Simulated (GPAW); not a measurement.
The system is NiAu3.

```
Au Ni
1.0
     4.02817    0.00000    0.00000
     0.00000    4.02817    0.00000
     0.00000    0.00000    4.02817
Au Ni
3 1
Direct
  0.50000 0.50000 0.00000
  0.00000 0.50000 0.50000
  0.50000 0.00000 0.50000
  0.00000 0.00000 0.00000
```

The cell comes from a database or a generator and needn't be the stable form of this composition.

```yaml
Program: GPAW 26.7.0
Task: relaxation of cell and atoms
Functional: PBEsol
Potentials_or_basis: PAW data sets generated in the run's folder for this functional
Cutoff: 600 eV
Basis: pw
k_mesh: 5 × 5 × 5
Occupations: fermi-dirac, width 0.05 eV
Spin: collinear spin, ferromagnetic start
Starting_moments: "[0.0, 0.0, 0.0, 1.0] μB"
```

At the start: pressure -7.1 GPa; volume 16.34 Å³/atom.

Q: Where does the relaxation end?

A: Over 4 steps the energy falls by 16.5 meV/atom and the volume is 15.64 Å³/atom (-4.3 %); space group Pm-3m (No. 221, to 0.05 Å); moment 0.00 μB per cell.

Step by step:
| step | energy change (eV) | largest force (eV/Å) | pressure (GPa) | volume (Å³) |
| --- | --- | --- | --- | --- |
| 1 | 0.0000 | 0.0000 | -7.14 | 65.36 |
| 2 | -0.0209 | 0.0000 | -6.01 | 64.85 |
| 3 | -0.0656 | 0.0000 | 0.60 | 62.35 |
| 4 | -0.0660 | 0.0000 | -0.04 | 62.57 |

Final structure:
```
Au Ni
1.0
     3.96990    0.00000    0.00000
     0.00000    3.96990    0.00000
     0.00000    0.00000    3.96990
Au Ni
3 1
Direct
  0.50000 0.50000 0.00000
  0.00000 0.50000 0.50000
  0.50000 0.00000 0.50000
  0.00000 0.00000 0.00000
```

Caveat: with this Au data set, volumes or pressures lay over 1.5 % or 2 GPa off other programs in two to four cells of ten; each step starts from the last one's moments, so a moment once lost doesn't come back; the stock nickel data set gives pressures a few GPa off other programs; the real-space grid changes only in steps as the cell moves.

The PBEsol cell relaxation behind this (4 atoms in its input) took 2.8 min on one thread of Arm Neoverse V2. The host was shared, so the time is rough.
